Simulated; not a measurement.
# AlClH3In: one molecule under many settings

Aim: run AlClH3In under a spread of inputs, and see what each costs and gives.

Method: the settings change from run to run; program: unnamed code, Gaussian basis.

### Step 1. The geometry

The geometry comes from an earlier relaxation with PBE0-D4 in a triple-zeta def2 set; it is a stationary point. In takes a core potential in def2 sets; no spin-orbit term is included.

SMILES `[AlH2][InH][Cl]`, 6 atoms, charge 0, spin multiplicity 1.

Atoms are counted from 1 here; the program's logs count them from 0.

Bond lengths: Al1–In2 2.658 Å, Al1–H4 1.587 Å, Al1–H5 1.587 Å, In2–Cl3 2.378 Å, In2–H6 1.720 Å. Angles: In2–Al1–H4 119.9°, In2–Al1–H5 119.9°, H4–Al1–H5 120.1°, Al1–In2–Cl3 104.7°, Al1–In2–H6 146.0°, Cl3–In2–H6 109.4°.

### Step 2. wB97M-V/ANO-RCC-VTZP

Options: a point charge of -1.00 e beside it, the search for lower states set to full.

The input, in.yaml:

```yaml
crystal:
  periodic: [false, false, false]
  atoms:
    - {symbol: Al, position_ang: [-1.146371, 0.403611, -0.739522]}
    - {symbol: In, position_ang: [0.827655, -0.106657, 0.965851]}
    - {symbol: Cl, position_ang: [2.299276, -1.543499, -0.228597]}
    - {symbol: H, position_ang: [-2.407536, -0.557214, -0.800406]}
    - {symbol: H, position_ang: [-1.031130, 1.630586, -1.738925]}
    - {symbol: H, position_ang: [1.458105, 0.173172, 2.541599]}
basis:
  gaussian: {orbitals: ANO-RCC-VTZP, point_charges: [{charge: -1.00, position_ang: [5.636, -0.889, -0.429]}]}
hamiltonian: {xc: {name: wB97M-V}}
scf: {lower_state_search: full}
output: {forces: true}
```

The run is started by

```console
dft run in.yaml --threads 2 --pin off --events-out ev --progress --plain --max-ram 4352MiB
```

What it wrote, cut to the lines that bear on the results:

```text
Functional definition: wB97M-V
  name "wB97M-V"
  cite "Mardirossian & Head-Gordon, J. Chem. Phys. 144, 214110 (2016) doi:10.1063/1.4952647"
  cite "Becke, J. Chem. Phys. 107, 8554 (1997) doi:10.1063/1.475007"
  cite "Vydrov & Van Voorhis, J. Chem. Phys. 133, 244103 (2010) doi:10.1063/1.3521275"
  # Of w^i u^j: cxij and so on, Table III.
[...]
  gx(w, u) = 1 - cx + cx01*u + cx10*w
  gss(w, u) = css00 + css04*u^4 + css10*w + css20*w^2 + css43*w^4*u^3
  gos(w, u) = cos00 + cos10*w + (cos20 + cos21*u)*w^2 + (cos60 + cos61*u)*w^6
[...]
      + integral(e_c_pw_mod_opposite_spin*gos(b97_w_opposite, b97_u_opposite)) + vv10(b, c)
1593 factors; their error is unknown
301 factors; integrals over basis functions are off by at most 9.6e-6 eV
[...]
mean field -179235.48732968 eV, -6586.7826691888 hartree, gradient 7.1e-5 eV, S^2 0.000000; 0 other end points of the search recorded, 0 dependent functions left out
[...]
reference -179235.48742110 eV, -6586.7826725487 hartree; 41, 41 occupied and 137, 137 virtual orbitals, 1593 factors
Total energy: -179235.48742110 eV, -6586.7826725487 hartree
Relativity: scalar
Atom 0 at    -1.146371     0.403611    -0.739522 Å, force     0.255051    -0.013152     0.182199 eV/Å
Atom 1 at     0.827655    -0.106657     0.965851 Å, force     0.508627    -0.340879    -0.339990 eV/Å
Atom 2 at     2.299276    -1.543499    -0.228597 Å, force    -0.500926     0.281273     0.249317 eV/Å
Atom 3 at    -2.407536    -0.557214    -0.800406 Å, force     0.012183     0.092044    -0.074149 eV/Å
Atom 4 at    -1.031130     1.630586    -1.738925 Å, force    -0.115545    -0.103674     0.018863 eV/Å
Atom 5 at     1.458105     0.173172     2.541599 Å, force    -0.164126     0.035075    -0.036225 eV/Å
Dipole moment:    -0.033994     0.320727     0.172449 e Å
```

It took 36 s on 2 threads of Intel Xeon Platinum 8375C at 2.90GHz, shared host; peak memory 0.9 GiB.

Largest force 0.700 eV/Å, dipole 1.76 D.

### Step 3. revPBE0/def2-SVPD

This run has the search for lower states set to off.

in.yaml, as its differences from that of step 2:

```diff
@@ -10,5 +10,5 @@
 basis:
-  gaussian: {orbitals: ANO-RCC-VTZP, point_charges: [{charge: -1.00, position_ang: [5.636, -0.889, -0.429]}]}
-hamiltonian: {xc: {name: wB97M-V}}
-scf: {lower_state_search: full}
+  gaussian: {orbitals: def2-SVPD}
+hamiltonian: {xc: {name: revPBE0}}
+scf: {lower_state_search: off}
 output: {forces: true}
```

Launched as before.

What it wrote, cut to the lines that bear on the results:

```text
Functional definition: revPBE0
  name "revPBE0"
  cite "Zhang & Yang, Phys. Rev. Lett. 80, 890 (1998) doi:10.1103/PhysRevLett.80.890"
  cite "Adamo & Barone, J. Chem. Phys. 110, 6158 (1999) doi:10.1063/1.478522"
  cite "Perdew, Burke & Ernzerhof, Phys. Rev. Lett. 77, 3865 (1996) doi:10.1103/PhysRevLett.77.3865"
[...]
1120 factors; integrals over basis functions are off by at most 1.0e-3 eV
[...]
mean field -24334.96726797 eV, -894.2935522648 hartree, gradient 3.1e-6 eV, S^2 0.000000; 0 other end points of the search recorded, 0 dependent functions left out
[...]
reference -24334.96732309 eV, -894.2935542904 hartree; 27, 27 occupied and 80, 80 virtual orbitals, 1120 factors
Total energy: -24334.96732309 eV, -894.2935542904 hartree
Atom 0 at    -1.146371     0.403611    -0.739522 Å, force    -0.044918     0.009938    -0.042937 eV/Å
Atom 1 at     0.827655    -0.106657     0.965851 Å, force    -0.313555     0.318259     0.280314 eV/Å
Atom 2 at     2.299276    -1.543499    -0.228597 Å, force     0.376366    -0.365266    -0.299769 eV/Å
Atom 3 at    -2.407536    -0.557214    -0.800406 Å, force    -0.058263    -0.039585     0.000492 eV/Å
Atom 4 at    -1.031130     1.630586    -1.738925 Å, force     0.002693     0.056831    -0.040577 eV/Å
Atom 5 at     1.458105     0.173172     2.541599 Å, force     0.037677     0.019822     0.102477 eV/Å
Dipole moment:    -0.567043     0.450686     0.220382 e Å
Checks for a lower state left out: stability, starts, cluster_reference, orbital_swaps, neighbouring_geometries, increment
```

Run time: 3 s. Hardware: 2 threads of Intel Xeon Platinum 8375C at 2.90GHz, shared host.

Largest force 0.604 eV/Å, dipole 3.64 D.

### Step 4. SVWN5/def2-TZVP

Set apart from the defaults: charge -1, multiplicity 2, atoms shaken by 0.08 Å, finite nuclei.

The input, in.yaml:

```yaml
crystal:
  periodic: [false, false, false]
  atoms:
    - {symbol: Al, position_ang: [-1.146290, 0.482800, -0.806310]}
    - {symbol: In, position_ang: [0.637151, 0.034914, 1.048845]}
    - {symbol: Cl, position_ang: [2.396954, -1.479996, -0.137929]}
    - {symbol: H, position_ang: [-2.363208, -0.547268, -0.828643]}
    - {symbol: H, position_ang: [-0.908063, 1.785319, -1.753488]}
    - {symbol: H, position_ang: [1.400862, 0.244986, 2.509686]}
basis:
  gaussian: {orbitals: def2-TZVP, nuclear_model: gaussian}
total_charge: -1
magnetization: {spin_polarized: true, initial_magnetization: 1}
hamiltonian: {xc: {name: SVWN5}}
output: {forces: true}
```

The command is unchanged.

What it wrote, cut to the lines that bear on the results:

```text
Functional definition: SVWN5
  name "SVWN5"
  cite "Dirac, Proc. Camb. Phil. Soc. 26, 376 (1930) doi:10.1017/S0305004100016108"
  cite "Slater, Phys. Rev. 81, 385 (1951) doi:10.1103/PhysRev.81.385"
  cite "Vosko, Wilk & Nusair, Can. J. Phys. 58, 1200 (1980) doi:10.1139/p80-159"
[...]
1035 factors; their error is unknown
[...]
mean field -24266.67699566 eV, -891.7839310461 hartree, gradient 3.1e-6 eV, S^2 0.752355; 4 other end points of the search recorded, 0 dependent functions left out
[...]
reference -24266.67704829 eV, -891.7839329800 hartree; 28, 27 occupied and 114, 115 virtual orbitals, 1035 factors
Total energy: -24266.67704829 eV, -891.7839329800 hartree
Atom 0 at    -1.146290     0.482800    -0.806310 Å, force     0.314212     0.211404     0.311995 eV/Å
Atom 1 at     0.637151     0.034914     1.048845 Å, force    -0.227162    -0.376133    -1.744344 eV/Å
Atom 2 at     2.396954    -1.479996    -0.137929 Å, force    -0.319165     0.346290     0.472280 eV/Å
Atom 3 at    -2.363208    -0.547268    -0.828643 Å, force    -0.167193    -0.007804    -0.115518 eV/Å
Atom 4 at    -0.908063     1.785319    -1.753488 Å, force    -0.115805    -0.218278     0.110847 eV/Å
Atom 5 at     1.400862     0.244986     2.509686 Å, force     0.515113     0.044521     0.964740 eV/Å
Dipole moment:     0.224504     0.120912     0.821945 e Å
```

Run time: 8.1 s. Hardware: 2 threads of Intel Xeon Platinum 8375C at 2.90GHz, shared host; peak memory 0.33 GiB.

Largest force 1.799 eV/Å, ⟨S²⟩ 0.752.

### Step 5. r2SCAN50/def2-SVP

Set apart from the defaults: unrestricted orbitals, D4 dispersion.

The input, in.yaml:

```yaml
crystal:
  periodic: [false, false, false]
  atoms:
    - {symbol: Al, position_ang: [-1.146371, 0.403611, -0.739522]}
    - {symbol: In, position_ang: [0.827655, -0.106657, 0.965851]}
    - {symbol: Cl, position_ang: [2.299276, -1.543499, -0.228597]}
    - {symbol: H, position_ang: [-2.407536, -0.557214, -0.800406]}
    - {symbol: H, position_ang: [-1.031130, 1.630586, -1.738925]}
    - {symbol: H, position_ang: [1.458105, 0.173172, 2.541599]}
basis:
  gaussian: {orbitals: def2-SVP}
magnetization: {spin_polarized: true, initial_magnetization: 0}
hamiltonian: {xc: {name: r2SCAN50}, dispersion: d4}
```

Launched as before.

What it wrote, cut to the lines that bear on the results:

```text
Functional definition: r2SCAN50
  name "r2SCAN50"
  cite "Bursch, Neugebauer, Ehlert & Grimme, J. Chem. Phys. 156, 134105 (2022) doi:10.1063/5.0086040"
  cite "Furness, Kaplan, Ning, Perdew & Sun, J. Phys. Chem. Lett. 11, 8208 (2020) doi:10.1021/acs.jpclett.0c02405"
  cite "Furness, Kaplan, Ning, Perdew & Sun, J. Phys. Chem. Lett. 11, 9248 (2020) doi:10.1021/acs.jpclett.0c03077"
  parent r2scan
[...]
810 factors; integrals over basis functions are off by at most 1.2e-3 eV
[...]
mean field -24335.20606964 eV, -894.3023280641 hartree, gradient 3.5e-5 eV, S^2 0.000000; 0 other end points of the search recorded, 0 dependent functions left out
reference -24335.20608051 eV, -894.3023284638 hartree; 27, 27 occupied and 50, 50 virtual orbitals, 810 factors
Total energy: -24335.24495616 eV, -894.3037571172 hartree
```

Run time: 4.6 s. Hardware: 2 threads of Intel Xeon Platinum 8375C at 2.90GHz, shared host; peak memory 0.27 GiB.

⟨S²⟩ 0.000.

### Step 6. PBE0-DH/def2-TZVPD

Options: relativity set to none, the search for lower states set to off.

in.yaml, as its differences from that of step 5:

```diff
@@ -10,4 +10,5 @@
 basis:
-  gaussian: {orbitals: def2-SVP}
-magnetization: {spin_polarized: true, initial_magnetization: 0}
-hamiltonian: {xc: {name: r2SCAN50}, dispersion: d4}
+  gaussian: {orbitals: def2-TZVPD}
+hamiltonian: {xc: {name: PBE0-DH}, pseudopotentials: {relativity: none}}
+scf: {lower_state_search: off}
+output: {forces: true}
```

Launched as before.

What it wrote, cut to the lines that bear on the results:

```text
Functional definition: PBE0-DH
  name "PBE0-DH"
  cite "Brémond & Adamo, J. Chem. Phys. 135, 024106 (2011) doi:10.1063/1.3604569"
  cite "Perdew, Burke & Ernzerhof, Phys. Rev. Lett. 77, 3865 (1996) doi:10.1103/PhysRevLett.77.3865"
[...]
1281 factors; integrals over basis functions are off by at most 8.1e-4 eV
[...]
mean field -24331.12318821 eV, -894.1522849392 hartree, gradient 3.8e-6 eV, S^2 0.000000; 0 other end points of the search recorded, 0 dependent functions left out
14 core orbitals not correlated: weight in the atoms' cores, before any rotation towards them, 1.000 or more for the frozen orbitals, at most 0.000 for the correlated occupied ones
reference -24331.12322282 eV, -894.1522862111 hartree; 13, 13 occupied and 145, 145 virtual orbitals, 1281 factors
second order -18.17467313 eV of doubles, -0.00000000 eV of singles
[...]
Total energy: -24333.39505697 eV, -894.2357745759 hartree
Atom 0 at    -1.146371     0.403611    -0.739522 Å, force    -0.041582     0.010971    -0.035616 eV/Å
Atom 1 at     0.827655    -0.106657     0.965851 Å, force     0.089083    -0.053863     0.002202 eV/Å
Atom 2 at     2.299276    -1.543499    -0.228597 Å, force    -0.063801     0.067738     0.065053 eV/Å
Atom 3 at    -2.407536    -0.557214    -0.800406 Å, force     0.061138     0.047535     0.006737 eV/Å
Atom 4 at    -1.031130     1.630586    -1.738925 Å, force    -0.004987    -0.058044     0.052313 eV/Å
Atom 5 at     1.458105     0.173172     2.541599 Å, force    -0.039851    -0.014338    -0.090690 eV/Å
Dipole moment:    -0.558600     0.446650     0.223365 e Å
Checks for a lower state left out: starts, cluster_reference, orbital_swaps, neighbouring_geometries, increment
```

Run time: 16 s. Hardware: 2 threads of Intel Xeon Platinum 8375C at 2.90GHz, shared host; peak memory 0.59 GiB.

Largest force 0.114 eV/Å, dipole 3.60 D.

### Step 7. wB97M-V/x2c-TZVPPall

in.yaml, as its differences from that of step 6:

```diff
@@ -10,5 +10,3 @@
 basis:
-  gaussian: {orbitals: def2-TZVPD}
-hamiltonian: {xc: {name: PBE0-DH}, pseudopotentials: {relativity: none}}
-scf: {lower_state_search: off}
-output: {forces: true}
+  gaussian: {orbitals: x2c-TZVPPall}
+hamiltonian: {xc: {name: wB97M-V}}
```

Same command.

What it wrote, cut to the lines that bear on the results:

```text
Functional definition: wB97M-V
  name "wB97M-V"
  cite "Mardirossian & Head-Gordon, J. Chem. Phys. 144, 214110 (2016) doi:10.1063/1.4952647"
  cite "Becke, J. Chem. Phys. 107, 8554 (1997) doi:10.1063/1.475007"
  cite "Vydrov & Van Voorhis, J. Chem. Phys. 133, 244103 (2010) doi:10.1063/1.3521275"
  # Of w^i u^j: cxij and so on, Table III.
[...]
  gx(w, u) = 1 - cx + cx01*u + cx10*w
  gss(w, u) = css00 + css04*u^4 + css10*w + css20*w^2 + css43*w^4*u^3
  gos(w, u) = cos00 + cos10*w + (cos20 + cos21*u)*w^2 + (cos60 + cos61*u)*w^6
[...]
      + integral(e_c_pw_mod_opposite_spin*gos(b97_w_opposite, b97_u_opposite)) + vv10(b, c)
1389 factors; their error is unknown
247 factors; integrals over basis functions are off by at most 1.7e-5 eV
[...]
mean field -179239.60985381 eV, -6586.9341691564 hartree, gradient 3.4e-5 eV, S^2 0.000000; 0 other end points of the search recorded, 0 dependent functions left out
reference -179239.60991177 eV, -6586.9341712865 hartree; 41, 41 occupied and 145, 145 virtual orbitals, 1389 factors
Total energy: -179239.60991177 eV, -6586.9341712865 hartree
Relativity: scalar
```

It took 14 s on 2 threads of Intel Xeon Platinum 8375C at 2.90GHz, shared host; peak memory 0.55 GiB.

### Step 8. SVWN5/def2-mTZVPP

This run has the search for lower states set to full.

in.yaml, as its differences from that of step 7:

```diff
@@ -10,3 +10,5 @@
 basis:
-  gaussian: {orbitals: x2c-TZVPPall}
-hamiltonian: {xc: {name: wB97M-V}}
+  gaussian: {orbitals: def2-mTZVPP}
+hamiltonian: {xc: {name: SVWN5}}
+scf: {lower_state_search: full}
+output: {forces: true}
```

Launched as before.

What it wrote, cut to the lines that bear on the results:

```text
Functional definition: SVWN5
  name "SVWN5"
  cite "Dirac, Proc. Camb. Phil. Soc. 26, 376 (1930) doi:10.1017/S0305004100016108"
  cite "Slater, Phys. Rev. 81, 385 (1951) doi:10.1103/PhysRev.81.385"
  cite "Vosko, Wilk & Nusair, Can. J. Phys. 58, 1200 (1980) doi:10.1139/p80-159"
[...]
1031 factors; their error is unknown
[...]
mean field -24265.26529009 eV, -891.7320518233 hartree, gradient 1.3e-5 eV, S^2 0.000000; 0 other end points of the search recorded, 0 dependent functions left out
[...]
reference -24265.26534867 eV, -891.7320539759 hartree; 27, 27 occupied and 73, 73 virtual orbitals, 1031 factors
Total energy: -24265.26534867 eV, -891.7320539759 hartree
Atom 0 at    -1.146371     0.403611    -0.739522 Å, force     0.266492    -0.080020     0.204042 eV/Å
Atom 1 at     0.827655    -0.106657     0.965851 Å, force    -0.188539     0.057762    -0.144245 eV/Å
Atom 2 at     2.299276    -1.543499    -0.228597 Å, force    -0.030392     0.026437     0.017609 eV/Å
Atom 3 at    -2.407536    -0.557214    -0.800406 Å, force    -0.090078    -0.074900     0.001497 eV/Å
Atom 4 at    -1.031130     1.630586    -1.738925 Å, force     0.015289     0.092138    -0.069879 eV/Å
Atom 5 at     1.458105     0.173172     2.541599 Å, force     0.027228    -0.021417    -0.009023 eV/Å
Dipole moment:    -0.541175     0.421345     0.189702 e Å
```

It took 1.9 s on 2 threads of Intel Xeon Platinum 8375C at 2.90GHz, shared host.

Largest force 0.345 eV/Å, dipole 3.42 D.

### Step 9. r2SCAN0/def2-TZVP

This run has unrestricted orbitals, density fitting with def2-universal-jkfit, high accuracy.

in.yaml, as its differences from that of step 8:

```diff
@@ -10,5 +10,6 @@
 basis:
-  gaussian: {orbitals: def2-mTZVPP}
-hamiltonian: {xc: {name: SVWN5}}
-scf: {lower_state_search: full}
+  gaussian: {orbitals: def2-TZVP, fitting: {mean_field: def2-universal-jkfit}}
+magnetization: {spin_polarized: true, initial_magnetization: 0}
+hamiltonian: {xc: {name: r2SCAN0}}
+accuracy: high
 output: {forces: true}
```

Same command.

What it wrote, cut to the lines that bear on the results:

```text
Functional definition: r2SCAN0
  name "r2SCAN0"
  cite "Bursch, Neugebauer, Ehlert & Grimme, J. Chem. Phys. 156, 134105 (2022) doi:10.1063/5.0086040"
  cite "Furness, Kaplan, Ning, Perdew & Sun, J. Phys. Chem. Lett. 11, 8208 (2020) doi:10.1021/acs.jpclett.0c02405"
  cite "Furness, Kaplan, Ning, Perdew & Sun, J. Phys. Chem. Lett. 11, 9248 (2020) doi:10.1021/acs.jpclett.0c03077"
  parent r2scan
[...]
528 factors; integrals over basis functions are off by at most 7.4e-1 eV
[...]
mean field -24342.97985666 eV, -894.5880094681 hartree, gradient 2.3e-8 eV, S^2 0.000000; 0 other end points of the search recorded, 0 dependent functions left out
[...]
reference -24342.97986072 eV, -894.5880096170 hartree; 27, 27 occupied and 115, 115 virtual orbitals, 528 factors
Total energy: -24342.97986072 eV, -894.5880096170 hartree
Atom 0 at    -1.146371     0.403611    -0.739522 Å, force    -0.028150     0.005545    -0.028531 eV/Å
Atom 1 at     0.827655    -0.106657     0.965851 Å, force     0.028544    -0.015178     0.003674 eV/Å
Atom 2 at     2.299276    -1.543499    -0.228597 Å, force    -0.046344     0.050817     0.051155 eV/Å
Atom 3 at    -2.407536    -0.557214    -0.800406 Å, force     0.081559     0.061769     0.005051 eV/Å
Atom 4 at    -1.031130     1.630586    -1.738925 Å, force    -0.006702    -0.079001     0.065727 eV/Å
Atom 5 at     1.458105     0.173172     2.541599 Å, force    -0.028907    -0.023953    -0.097076 eV/Å
Dipole moment:    -0.556357     0.440115     0.211398 e Å
```

Run time: 24 s. Hardware: 2 threads of Intel Xeon Platinum 8375C at 2.90GHz, shared host; peak memory 0.54 GiB.

Largest force 0.104 eV/Å, dipole 3.56 D, ⟨S²⟩ 0.000.

### Step 10. The runs in one table

```csv
level,charge,multiplicity,geometry,functions,energy (eV),time
wB97M-V/ANO-RCC-VTZP,0,1,"relaxed, point charge",178,-179235.487,36 s
revPBE0/def2-SVPD,0,1,relaxed,107,-24334.967,3 s
SVWN5/def2-TZVP,-1,2,shaken,142,-24266.677,8.1 s
r2SCAN50/def2-SVP,0,1,relaxed,77,-24335.245,4.6 s
PBE0-DH/def2-TZVPD,0,1,relaxed,172,-24333.395,16 s
wB97M-V/x2c-TZVPPall,0,1,relaxed,186,-179239.610,14 s
SVWN5/def2-mTZVPP,0,1,relaxed,100,-24265.265,1.9 s
r2SCAN0/def2-TZVP,0,1,relaxed,142,-24342.980,24 s
```

### Step 11. What came out

```
                                         quantity                       value
                                             runs                           8
                                         quickest    SVWN5/def2-mTZVPP, 1.9 s
                                          slowest  wB97M-V/ANO-RCC-VTZP, 36 s
spread of total energies, same state and geometry                 154974.3 eV
                  dipole, same state and geometry              3.42 to 3.64 D
```

**Reading.** wB97M-V/ANO-RCC-VTZP took 19 times as long as SVWN5/def2-mTZVPP. The jobs differ in tasks and options as well as level. Total energies at one charge and spin differ by 154974 eV between levels, so only differences within one level mean anything. Some of these runs are scalar-relativistic and others not, which shifts the totals of all-electron atoms past neon by eV; core potentials, where a basis has them, take the core out of the total altogether. At the PBE0-D4/def2-TZVP geometry and in the same state, runs without warnings or point charges leave forces up to 0.60 eV/Å (revPBE0/def2-SVPD). At that geometry and state the dipole changes by 6 % between the lowest and highest value.
